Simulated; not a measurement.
# K on Ru (Ruthenium) (001)

One table from this session's results is given with a row withheld; the runs are named, their logs left out.

Method: DFT RPBE, scalar-relativistic, plane waves, PAW.

1 further run of the same task is left out (set aside as unsound or not needed).

## The starting structure

It takes space group P-6m2 (No. 187, hexagonal). The conventional cell has a = 2.733 Å, b = 2.733 Å, c = 21.317 Å, α = 90.00°, β = 90.00°, γ = 120.00°. Around Ru (site symmetry 3m) lie 9 Ru at 2.61 to 2.73 Å. Ru (site symmetry -6m2) is surrounded by 12 Ru at 2.61 to 2.73 Å.

As a file:

```cif
data_structure
_symmetry_space_group_name_H-M 'P 1'
_symmetry_Int_Tables_number 1
_cell_length_a 4.7342
_cell_length_b 4.7342
_cell_length_c 21.3165
_cell_angle_alpha 90.000
_cell_angle_beta 90.000
_cell_angle_gamma 120.000
_cell_volume 413.75
loop_
_atom_site_label
_atom_site_type_symbol
_atom_site_fract_x
_atom_site_fract_y
_atom_site_fract_z
_atom_site_occupancy
Ru1 Ru 0.33333 0.33333 0.39875 1
Ru2 Ru 0.66667 0.00000 0.39875 1
Ru3 Ru 0.00000 0.66667 0.39875 1
Ru4 Ru 0.66667 0.66667 0.49626 1
Ru5 Ru 0.00000 0.33333 0.49626 1
Ru6 Ru 0.33333 0.00000 0.49626 1
Ru7 Ru 0.33333 0.33333 0.59377 1
Ru8 Ru 0.66667 0.00000 0.59377 1
Ru9 Ru 0.00000 0.66667 0.59377 1
```

It is a (001) slab, 4.3 Å thick as cut, with 17 Å of vacuum; its outer planes are Ru (top) and Ru (bottom). An earlier relaxation, lower half held, gave -52968.1855 eV, work function 4.78 eV.

The first run:

Planes are indexed in the bulk's conventional cell (P6_3/mmc (No. 194)), a = 2.733 Å, b = 2.733 Å, c = 4.317 Å, α = 90.00°, β = 90.00°, γ = 120.00°.

input.yaml

```yaml
crystal:
  lattice:
    - [4.7342022813, 0.0, 0.0]
    - [-2.3671011406, 4.0999394423, 0.0]
    - [0.0, 0.0, 23.3165232768]
  atoms:
    - { symbol: Ru, position: [0.3333333333, 0.3333333333, 0.3645483462] }
    - { symbol: Ru, position: [0.6666666667, 0.0, 0.3645483462] }
    - { symbol: Ru, position: [0.0, 0.6666666667, 0.3645483462] }
    - { symbol: Ru, position: [0.6666666667, 0.6666666667, 0.4536922489] }
    - { symbol: Ru, position: [0.0, 0.3333333333, 0.4536922489] }
    - { symbol: Ru, position: [0.3333333333, 0.0, 0.4536922489] }
    - { symbol: Ru, position: [0.3333333333, 0.3333333333, 0.5428341961] }
    - { symbol: Ru, position: [0.6666666667, 0.0, 0.5428341961] }
    - { symbol: Ru, position: [0.0, 0.6666666667, 0.5428341961] }
    - { symbol: K, position: [0.3333333333, 0.3333333333, 0.6929423387] }
basis:
  ecutwfc: 420
kpoints:
  mp_grid: { grid: [6, 6, 1] }
hamiltonian:
  xc: rpbe
scf:
  occupations: { method: gaussian, width: 0.1 }
output:
  forces: true
  eigenvalues: true
relax:
  adjacent_minimum: "off"
  f_tol: 0.03
  max_steps: 70
  constraints: [{ sites: [0, 1, 2] }]
efield:
  axis: 3
  dipole_correction: true
```

Command:

```
$ dft run input.yaml --threads 2 --pin off --max-ram 5120MiB --backend cpu --events-out ev --progress --plain --runs-dir out
```

Among the steps run: K put at a top (Ru) site; K put at a hollow (nearest Ru) site; K at the bridge (Ru-Ru) site; K at the hollow over Ru site.

One table of the session follows, with a row left open; its other results are not shown here.

It belongs to the step «K: energies by site». 

| start | height (Å) | Δφ, top (eV) | Δ dipole (e·Å) |
| --- | --- | --- | --- |
| top (Ru) at (0.33, 0.33) | ? | ? | ? |
| hollow (nearest Ru) at (0.67, 0.33) | 3.06 | -2.66 | +0.295 |
| bridge (Ru-Ru) at (0.67, 0.50) | 3.04 | -2.67 | +0.296 |
| hollow over Ru at (0.67, 0.67) | 3.06 | -2.67 | +0.295 |

Q: Estimate the row for top (Ru) at (0.33, 0.33) from the others.

As computed: height (Å): 3.09; Δφ, top (eV): -2.63; Δ dipole (e·Å): +0.291. In the column «height (Å)» it is the highest.

Caveats from the session: A start on a symmetric site keeps its symmetry, so an end may be a saddle point and not a minimum. In some runs the vacuum holds more charge than the dipole correction wants, so vacuum levels can be off. Warnings in the runs' records: vacuum density over bound, xc potential rough in thin density.

Wall time of the runs, where recorded: RPBE cell relaxation (2 atoms), 8.2 s; RPBE relaxation (5 runs, 9 to 10 atoms), 13 to 38 s each. They ran on 2 threads of AMD EPYC 9R45 (Zen 5) or Intel Xeon Platinum 8488C (Sapphire Rapids). Each time covers all that its run computed. The hosts were shared, so the times are rough. The program was a development build.
